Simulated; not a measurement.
# C: a stacking-fault curve

Aim: for C, slide the crystal rigidly across a (1 1 1) plane.

Computed with an electronic-structure code (DFT LDA, scalar-relativistic, plane waves, PAW, unless a step's input says otherwise).

1 further run of the same task is left out (it didn't finish).

### 1 The structure to begin with

The structure is cubic, space group Fd-3m (No. 227). The conventional cell has a = 3.567 Å, b = 3.567 Å, c = 3.567 Å, α = 90.00°, β = 90.00°, γ = 90.00°. C (site symmetry -43m) has 4 C at 1.54 Å as nearest neighbours.

As a file:

```cif
data_structure
_symmetry_space_group_name_H-M 'Fd-3m:1'
_symmetry_Int_Tables_number 227
_cell_length_a 3.5668
_cell_length_b 3.5668
_cell_length_c 3.5668
_cell_angle_alpha 90.000
_cell_angle_beta 90.000
_cell_angle_gamma 90.000
_cell_volume 45.38
loop_
_atom_site_label
_atom_site_type_symbol
_atom_site_symmetry_multiplicity
_atom_site_Wyckoff_symbol
_atom_site_fract_x
_atom_site_fract_y
_atom_site_fract_z
_atom_site_occupancy
C1 C 8 a 0.50000 0.50000 0.00000 1
```

The cell is taken as given, not relaxed at this level.

### 2 The reference: the undisturbed cell on the scan's mesh

input.yaml

```yaml
crystal:
  lattice:
    - [1.7834, -1.7834, 0.0]
    - [1.7834, 0.0, -1.7834]
    - [7.1336, 7.1336, 7.1336]
  atoms:
    - { symbol: C, position: [0.6666666667, 0.6666666667, 0.4166666667] }
    - { symbol: C, position: [0.0, 0.0, 0.25] }
    - { symbol: C, position: [0.3333333333, 0.3333333333, 0.5833333333] }
    - { symbol: C, position: [0.6666666667, 0.6666666667, 0.9166666667] }
    - { symbol: C, position: [1.0, 1.0, 0.75] }
    - { symbol: C, position: [0.3333333333, 0.3333333333, 0.0833333333] }
    - { symbol: C, position: [0.6666666667, 0.6666666667, 0.5416666667] }
    - { symbol: C, position: [1.0, 1.0, 0.375] }
    - { symbol: C, position: [0.3333333333, 0.3333333333, 0.7083333333] }
    - { symbol: C, position: [0.6666666667, 0.6666666667, 0.0416666667] }
    - { symbol: C, position: [0.0, 0.0, 0.875] }
    - { symbol: C, position: [0.3333333333, 0.3333333333, 0.2083333333] }
basis:
  ecutwfc: 420
kpoints:
  mp_grid: { grid: [10, 10, 2] }
hamiltonian:
  xc: lda
scf:
  occupations: { method: gaussian, width: 0.05 }
output:
  forces: true
  stress: true
  eigenvalues: true
  write_density: true
  write_potential: true
  elf: true
  volumetric_format: npy
```

Command:

```sh
$ dft run input.yaml --threads 2 --pin off --max-ram 5120MiB --backend cpu --events-out ev --progress --plain --runs-dir out
```

The log of the run:

```text
Warning: RAYON_NUM_THREADS=2 ignored (pool sized by the plan → 2); use --threads N
Engine: dft, x86_64-unknown-linux-gnu
Pseudopotentials: kind: paw
Pseudopotential: C, paw, valence charge 4, recommended cutoff 420 eV (normal), C.paw
Functional definition: SPW92
  exchange = slater_x
  correlation = pw_c
Crystal: 12 atoms, lattice volume = 68.066 Å³
Basis set: ecut = 420 eV, 1355 PW (Γ)
Bands: 36, of which v1, the nominal top of the filled ones, is band 24 counted from 1 (23 counted from 0)
Symmetry: 72 space group operations
Space group: Fd-3m (ITA 227), of the structure as read, at distance tolerance 4.1e-5 Å
k-points: 28 of 200
Non-local potential: C, projectors of the file, l = 0: 2, l = 1: 2, l = 2: 1
PAW form: soft (Blöchl's): semilocal exchange-correlation on the pseudo side does not see the compensation charge
PAW frozen core: C, regenerated for the run's functional, and the local potential with it (the file was generated under x = pbe(κ = 0.804, μ = 0.2195149727645171), c = pbe(β = 0.06672455060314922))
PAW one-centre angular grid: C, 110 points (default); XC on 64 Gauss nodes
Initial density: superposition of atomic densities (neutral atoms: chi_scale 0, normalization atom), corrected by the library's trained network
Initial wavefunctions: pseudopotential atomic-orbital guess
Functional: x = slater, c = lda
SCF iter   1: F=—  HF=-2915.831041 eV  |F-HF|=—  |Δ(HF+E_count)|=         —  Δρ=7.10e-3  dr2=1.18e-2  ethr=1.77e-3  ⟨swp⟩=6.1  Hψ=4623  notcnv=0  defer=19
preconditioner: auto → none  [insulator: Δε(μ)=4.141 eV  Ē_g=16.953 eV  σ=0.050 eV  W_gap=1.00  n_scr=10 (ndim 8)  ℏωp=31.2 eV  f_vac=0.000  D(μ)=0.00/eV (n_scr^D=0)  ε∞_Penn≈4.4]
SCF iter   2: F=—  HF=-2915.828145 eV  |F-HF|=—  |Δ(HF+E_count)|=   2.90e-3  Δρ=3.38e-3  dr2=2.68e-3  ethr=2.46e-5  ⟨swp⟩=1.2  Hψ=1261  notcnv=0  defer=46
SCF iter   3: F=—  HF=-2915.827404 eV  |F-HF|=—  |Δ(HF+E_count)|=   7.41e-4  Δρ=7.06e-5  dr2=2.54e-6  ethr=5.57e-6  ⟨swp⟩=1.1  Hψ=833  notcnv=0  defer=46
SCF iter   4: F=—  HF=-2915.827418 eV  |F-HF|=—  |Δ(HF+E_count)|=   1.39e-5  Δρ=4.05e-5  dr2=3.20e-7  ethr=5.28e-9  ⟨swp⟩=2.1  Hψ=1549  notcnv=0  defer=46
iter 5 did not close the SCF: its close was put off for the readings that it lacked (scf_convergence_deferred on its scf_iter line)
SCF iter   5: F=-2915.827418 eV  HF=-2915.827418 eV  |F-HF|=4.09e-9  |Δ(HF+E_count)|=   4.36e-8  Δρ=5.54e-6  dr2=7.25e-9  ethr=6.67e-10  ⟨swp⟩=2.6  Hψ=1539  notcnv=0  defer=46
SCF iter   6: F=-2915.827418 eV  HF=-2915.827418 eV  |F-HF|=3.14e-11  |Δ(HF+E_count)|=   3.33e-9  Δρ=7.56e-7  dr2=1.13e-10  ethr=1.51e-11  ⟨swp⟩=10.5  Hψ=5866  notcnv=0
SCF 1 converged in 6 iterations: F = -2915.827418 eV  dr2 = 1.13e-10
SCF converged after 6 iterations
Free energy (F): -2915.827418 eV
Harris-Foulkes:  -2915.827418 eV  (|F-HF|=3.14e-11)
Internal energy: -2915.827418 eV  (E = F + TS)
E sigma→0 (E₀):  -2915.827418 eV
Fermi energy:    15.133845 eV
--- Per-component energies (eV) ---
  E_band       = 199.312539
  E_kinetic    = 1106.585423
  E_local      = -746.018825  (includes V_loc(G=0)·N_el)
  E_nonlocal   = 332.240525
  E_hartree    = 159.352690
  E_xc         = -579.993715
  E_vxc        = -721.943419  (∫ρ·V_xc dr)
  E_paw        = -1101.014571  (= ΣΔE_a)
  E_vpaw       = -90.256512  (= ΣTr[D̂ρ^β])
  E_aug_tail   = 0.000126  (compensation charges beyond the density's cutoff)
  E_ewald      = -2087.733061
  E_core_change = 0.753990  (= ΣΔE_core)
  E_smearing   = -0.000000  (= −TS)
  E_closure    = 0.000000  (closes the sum)
  Σ components = -2915.827418   (vs F -2915.827418, Δ=0.00e0)
--- Forces (eV/Å), atoms counted from 1 ---
  atom   1  C     -0.00009045    -0.00009045    -0.00009045
  atom   2  C     -0.00009045    -0.00009045    -0.00009045
  atom   3  C     -0.00009045    -0.00009045    -0.00009045
  atom   4  C     -0.00009045    -0.00009045    -0.00009045
  atom   5  C     -0.00009045    -0.00009045    -0.00009045
  atom   6  C     -0.00009045    -0.00009045    -0.00009045
  atom   7  C      0.00009045     0.00009045     0.00009045
  atom   8  C      0.00009045     0.00009045     0.00009045
  atom   9  C      0.00009045     0.00009045     0.00009045
  atom  10  C      0.00009045     0.00009045     0.00009045
  atom  11  C      0.00009045     0.00009045     0.00009045
  atom  12  C      0.00009045     0.00009045     0.00009045
  max |Σ_I F_I| component: 1.36e-16 eV/Å
--- Stress (GPa, compression-positive) ---
      -13.130398      -0.004141      -0.004141
       -0.004141     -13.130398      -0.004141
       -0.004141      -0.004141     -13.130398
  P = ⅓ Tr σ = -13.1304 GPa (-131.304 kbar)
--- Band table (eV; the first three rows and the last of 28) ---
  k-point 0: bands = ["-8.2655", "-7.4995", "-7.4995", "-5.2484", "-5.2484", "-2.4250", "-0.3061", "3.7527", "3.7527", "9.3381", "9.3381", "10.2628", "10.2628", "10.7427", "10.7427", "10.7427", "10.7427", "12.0367", "12.0367", "12.0367", "12.0367", "13.0612", "13.0612", "13.0612", "18.6004", "18.6004", "18.6004", "19.9332", "19.9332", "19.9332", "19.9332", "20.4350", "20.4350", "21.2668", "21.2668", "21.2668"]
  k-point 1: bands = ["-8.0734", "-8.0734", "-6.5514", "-6.5514", "-3.6568", "-3.6568", "1.2390", "1.2390", "6.5217", "6.5217", "10.3843", "10.3843", "10.3843", "10.3843", "11.3154", "11.3154", "11.3154", "11.3154", "11.8462", "11.8462", "12.7376", "12.7376", "12.7376", "12.7376", "19.0211", "19.0211", "19.0211", "19.0211", "19.3192", "19.3192", "20.7845", "20.7845", "20.7845", "20.7845", "21.2418", "21.2418"]
  k-point 2: bands = ["-8.0197", "-7.2556", "-7.2554", "-5.0120", "-5.0111", "-2.2097", "-0.0775", "3.9216", "3.9325", "9.1788", "9.2365", "9.3066", "9.3294", "9.8268", "9.8722", "10.2698", "10.2813", "10.8662", "10.9188", "11.6808", "11.7442", "12.3833", "12.4143", "12.7695", "18.7565", "18.8019", "19.4048", "19.5353", "19.6301", "20.3149", "20.8162", "21.0252", "21.0425", "21.3119", "21.4420", "21.4421"]
  k-point 27: bands = ["-1.8497", "-1.8497", "-0.8442", "-0.8442", "-0.0711", "-0.0711", "1.3480", "1.3480", "1.9630", "1.9630", "2.3601", "2.3601", "3.7921", "3.7921", "5.0509", "5.0509", "5.1185", "5.1185", "7.0060", "7.0060", "8.0394", "8.0394", "8.4862", "8.4862", "19.5270", "19.5270", "20.5775", "20.5775", "20.7634", "20.7634", "23.6720", "23.6720", "25.0114", "25.0114", "25.2522", "25.2522"]
```

Wall time 1.2 s (2 threads of Intel Xeon 6975P-C (Granite Rapids), shared host); peak memory 0.4 GiB.

Density in a lattice plane of the grid's cell (edges 2.52 and 12.36 Å, at 0.000 of the third edge), which holds C.

Ten even steps from '0' (0.09 e/Å³) to '9' (1.91 e/Å³):
```
111211
874347
962126
851015
983238
443334
001110
002420
014741
001210
111211
874347
962126
851015
983238
443334
001110
002420
014741
001210
```
Columns run along the first of these edges and rows up along the second, over one cell in 6 and 20 even steps from the bottom left corner. Atoms in the plane (fractional): C at (0.00, 0.25), C at (1.00, 0.75), C at (1.00, 0.38), C at (1.00, 0.88).

ELF in the same plane.

Ten even steps from ' ' (0.01) to '@' (0.92):
```
----======--
::##%%**%%##
--**++::++**
@@%%--  --%%
  ++##++##++
++####++####
    ::==::  
  ..**%%**..
  ::%%@@%%::
    --++--  
----======--
::##%%**%%##
--**++::++**
@@%%--  --%%
  ++##++##++
++####++####
    ::==::  
  ..**%%**..
  ::%%@@%%::
    --++--  
```
Columns run along the first of these edges and rows up along the second, over one cell in 6 and 20 even steps from the bottom left corner. Atoms in the plane (fractional): C at (0.00, 0.25), C at (1.00, 0.75), C at (1.00, 0.38), C at (1.00, 0.88).

Both are smooth fields of the valence electrons: close to the nuclei they are not physical.

The highest ELF values outside the cores: 0.94 on the C–C line, 0.7 Å from C.

The cell is repeated 6 times, 12 atoms in all. Reference values: F = -2915.8274 eV; pressure -13.13 GPa; largest force 0.000 eV/Å; gap on the mesh 4.15 eV.

### 3 Changing settings: occupations.method methfessel_paxton, occupations.width 0.01

Edit input.yaml of step 2 so:

```diff
@@ -25,10 +25,6 @@
 scf:
-  occupations: { method: gaussian, width: 0.05 }
+  occupations: { method: methfessel_paxton, width: 0.01 }
 output:
   forces: true
+  eigenvalues: true
   stress: true
-  eigenvalues: true
-  write_density: true
-  write_potential: true
-  elf: true
-  volumetric_format: npy
```

Command:

```sh
$ dft run input.yaml --threads 2 --pin off --max-ram 5120MiB --backend cpu --events-out ev --progress --plain --runs-dir out
```

The log of the run:

```text
Warning: RAYON_NUM_THREADS=2 ignored (pool sized by the plan → 2); use --threads N
Engine: dft, x86_64-unknown-linux-gnu
Pseudopotentials: kind: paw
Pseudopotential: C, paw, valence charge 4, recommended cutoff 420 eV (normal), C.paw
Functional definition: SPW92
  exchange = slater_x
  correlation = pw_c
Crystal: 12 atoms, lattice volume = 68.066 Å³
Basis set: ecut = 420 eV, 1355 PW (Γ)
Bands: 36, of which v1, the nominal top of the filled ones, is band 24 counted from 1 (23 counted from 0)
Symmetry: 72 space group operations
Space group: Fd-3m (ITA 227), of the structure as read, at distance tolerance 4.1e-5 Å
k-points: 28 of 200
Non-local potential: C, projectors of the file, l = 0: 2, l = 1: 2, l = 2: 1
PAW form: soft (Blöchl's): semilocal exchange-correlation on the pseudo side does not see the compensation charge
PAW frozen core: C, regenerated for the run's functional, and the local potential with it (the file was generated under x = pbe(κ = 0.804, μ = 0.2195149727645171), c = pbe(β = 0.06672455060314922))
PAW one-centre angular grid: C, 110 points (default); XC on 64 Gauss nodes
Initial density: superposition of atomic densities (neutral atoms: chi_scale 0, normalization atom), corrected by the library's trained network
Initial wavefunctions: pseudopotential atomic-orbital guess
Functional: x = slater, c = lda
SCF iter   1: F=—  HF=-2915.831073 eV  |F-HF|=—  |Δ(HF+E_count)|=         —  Δρ=7.09e-3  dr2=1.18e-2  ethr=1.77e-3  ⟨swp⟩=6.2  Hψ=4527  notcnv=0  defer=33
preconditioner: auto → none  [insulator: Δε(μ)=4.141 eV  Ē_g=16.953 eV  σ=0.010 eV  W_gap=1.00  n_scr=10 (ndim 8)  ℏωp=31.2 eV  f_vac=0.000  D(μ)=0.00/eV (n_scr^D=0)  ε∞_Penn≈4.4]
SCF iter   2: F=—  HF=-2915.828149 eV  |F-HF|=—  |Δ(HF+E_count)|=   2.92e-3  S|Δr|=    0.00e0  Δρ=3.38e-3  dr2=2.68e-3  ethr=2.46e-5  ⟨swp⟩=1.9  Hψ=1393  notcnv=0  defer=134
SCF iter   3: F=—  HF=-2915.827406 eV  |F-HF|=—  |Δ(HF+E_count)|=   7.42e-4  S|Δr|=    0.00e0  Δρ=6.14e-5  dr2=1.84e-6  ethr=5.57e-6  ⟨swp⟩=2.0  Hψ=985  notcnv=0  defer=91
automatic band count: iteration 3 solves 33 bands in place of 36: the levels show a gap, and the empty bands left out lie too high to hold charge; the band table lists the bands solved (type scf.n_extra_bands for more)
SCF iter   4: F=—  HF=-2915.827418 eV  |F-HF|=—  |Δ(HF+E_count)|=   1.12e-5  S|Δr|=    0.00e0  Δρ=2.94e-5  dr2=1.50e-7  ethr=2.08e-10  ⟨swp⟩=9.1  Hψ=4403  notcnv=0
SCF iter   5: F=-2915.827418 eV  HF=-2915.827418 eV  |F-HF|=3.89e-10  |Δ(HF+E_count)|=   1.10e-8  S|Δr|=    0.00e0  Δρ=3.60e-6  dr2=1.97e-9  ethr=2.08e-10  ⟨swp⟩=3.1  Hψ=2401  notcnv=0
SCF 1 converged in 5 iterations: F = -2915.827418 eV  dr2 = 1.97e-9
SCF converged after 5 iterations
Stability not checked: this state was not tested for a lower state beside it, because cold or Methfessel-Paxton smearing, or corrected tetrahedra, fill the levels in a way that the test cannot read (fill_not_monotonic; see scf.lower_state_search)
Free energy (F): -2915.827418 eV
Harris-Foulkes:  -2915.827418 eV  (|F-HF|=3.89e-10)
Internal energy: -2915.827418 eV  (E = F + TS)
E sigma→0 (E₀):  -2915.827418 eV
Fermi energy:    15.134048 eV
Step filling:    the computed levels leave a gap of 4.1457 eV = 414.6 smearing widths at the electron count; against every level under it full and every level over it empty, smearing changes F+E_penalty+E_count by +0.00e0 meV and its σ→0 estimate by +0.00e0 meV
--- Per-component energies (eV) ---
  E_band       = 199.312569
  E_kinetic    = 1106.585443
  E_local      = -746.018824  (includes V_loc(G=0)·N_el)
  E_nonlocal   = 332.240489
  E_hartree    = 159.352706
  E_xc         = -579.993720
  E_vxc        = -721.943427  (∫ρ·V_xc dr)
  E_paw        = -1101.014567  (= ΣΔE_a)
  E_vpaw       = -90.256519  (= ΣTr[D̂ρ^β])
  E_aug_tail   = 0.000126  (compensation charges beyond the density's cutoff)
  E_ewald      = -2087.733061
  E_core_change = 0.753990  (= ΣΔE_core)
  E_smearing   = -0.000000  (= −TS)
  E_closure    = -0.000000  (closes the sum)
  Σ components = -2915.827418   (vs F -2915.827418, Δ=0.00e0)
--- Forces (eV/Å), atoms counted from 1 ---
  atom   1  C     -0.00009044    -0.00009044    -0.00009044
  atom   2  C     -0.00009044    -0.00009044    -0.00009044
  atom   3  C     -0.00009044    -0.00009044    -0.00009044
  atom   4  C     -0.00009044    -0.00009044    -0.00009044
  atom   5  C     -0.00009044    -0.00009044    -0.00009044
  atom   6  C     -0.00009044    -0.00009044    -0.00009044
  atom   7  C      0.00009044     0.00009044     0.00009044
  atom   8  C      0.00009044     0.00009044     0.00009044
  atom   9  C      0.00009044     0.00009044     0.00009044
  atom  10  C      0.00009044     0.00009044     0.00009044
  atom  11  C      0.00009044     0.00009044     0.00009044
  atom  12  C      0.00009044     0.00009044     0.00009044
  max |Σ_I F_I| component: 1.97e-16 eV/Å
--- Stress (GPa, compression-positive) ---
      -13.130445      -0.004141      -0.004141
       -0.004141     -13.130445      -0.004141
       -0.004141      -0.004141     -13.130445
  P = ⅓ Tr σ = -13.1304 GPa (-131.304 kbar)
--- Band table (eV; the first three rows and the last of 28) ---
  k-point 0: bands = ["-8.2655", "-7.4995", "-7.4995", "-5.2484", "-5.2484", "-2.4250", "-0.3061", "3.7527", "3.7527", "9.3381", "9.3381", "10.2628", "10.2628", "10.7427", "10.7427", "10.7427", "10.7427", "12.0367", "12.0367", "12.0367", "12.0367", "13.0612", "13.0612", "13.0612", "18.6004", "18.6004", "18.6004", "19.9332", "19.9332", "19.9332", "19.9332", "20.4350", "20.4350"]
  k-point 1: bands = ["-8.0734", "-8.0734", "-6.5514", "-6.5514", "-3.6568", "-3.6568", "1.2390", "1.2390", "6.5217", "6.5217", "10.3843", "10.3843", "10.3843", "10.3843", "11.3154", "11.3154", "11.3154", "11.3154", "11.8462", "11.8462", "12.7376", "12.7376", "12.7376", "12.7376", "19.0211", "19.0211", "19.0211", "19.0211", "19.3192", "19.3192", "20.7845", "20.7845", "20.7845"]
  k-point 2: bands = ["-8.0197", "-7.2556", "-7.2554", "-5.0120", "-5.0111", "-2.2097", "-0.0775", "3.9216", "3.9325", "9.1788", "9.2365", "9.3066", "9.3294", "9.8268", "9.8722", "10.2698", "10.2813", "10.8662", "10.9188", "11.6808", "11.7442", "12.3833", "12.4143", "12.7695", "18.7565", "18.8019", "19.4048", "19.5353", "19.6301", "20.3149", "20.8162", "21.0252", "21.0425"]
  k-point 27: bands = ["-1.8497", "-1.8497", "-0.8442", "-0.8442", "-0.0711", "-0.0711", "1.3480", "1.3480", "1.9630", "1.9630", "2.3601", "2.3601", "3.7921", "3.7921", "5.0509", "5.0509", "5.1185", "5.1185", "7.0060", "7.0060", "8.0394", "8.0394", "8.4862", "8.4862", "19.5270", "19.5270", "20.5775", "20.5775", "20.7634", "20.7634", "23.6720", "23.6720", "25.0114"]
```

Wall time 1.2 s (2 threads of Intel Xeon 6975P-C (Granite Rapids), shared host); peak memory 0.39 GiB.

| run | ending | energy change | pressure (GPa) | gap (eV) | force (eV/Å) | cycles | time |
| --- | --- | --- | --- | --- | --- | --- | --- |
| step 2 | converged | 0 | -13.1 | 4.15 | 0.00 | 6 | 1.2 s |
| variant | converged | 0.0 meV/atom (σ→0) | -13.1 | 4.15 | 0.00 | 5 | 1.2 s |

The changed input (smearing) leaves the energy the same to the digits printed.

### 4 Next: a stacking-fault curve

The cut lies on the cell's a–b face, a (1 1 1) plane of area 5.51 Å², between layers 1.54 Å apart (C below, C above); the cell is 12.4 Å thick. Vector c is tilted by f times 1·a + 1·b (length 4.368 Å) with the atoms' Cartesian places fixed: one unrelaxed fault per cell.

(Continued in part 2 of 4.)
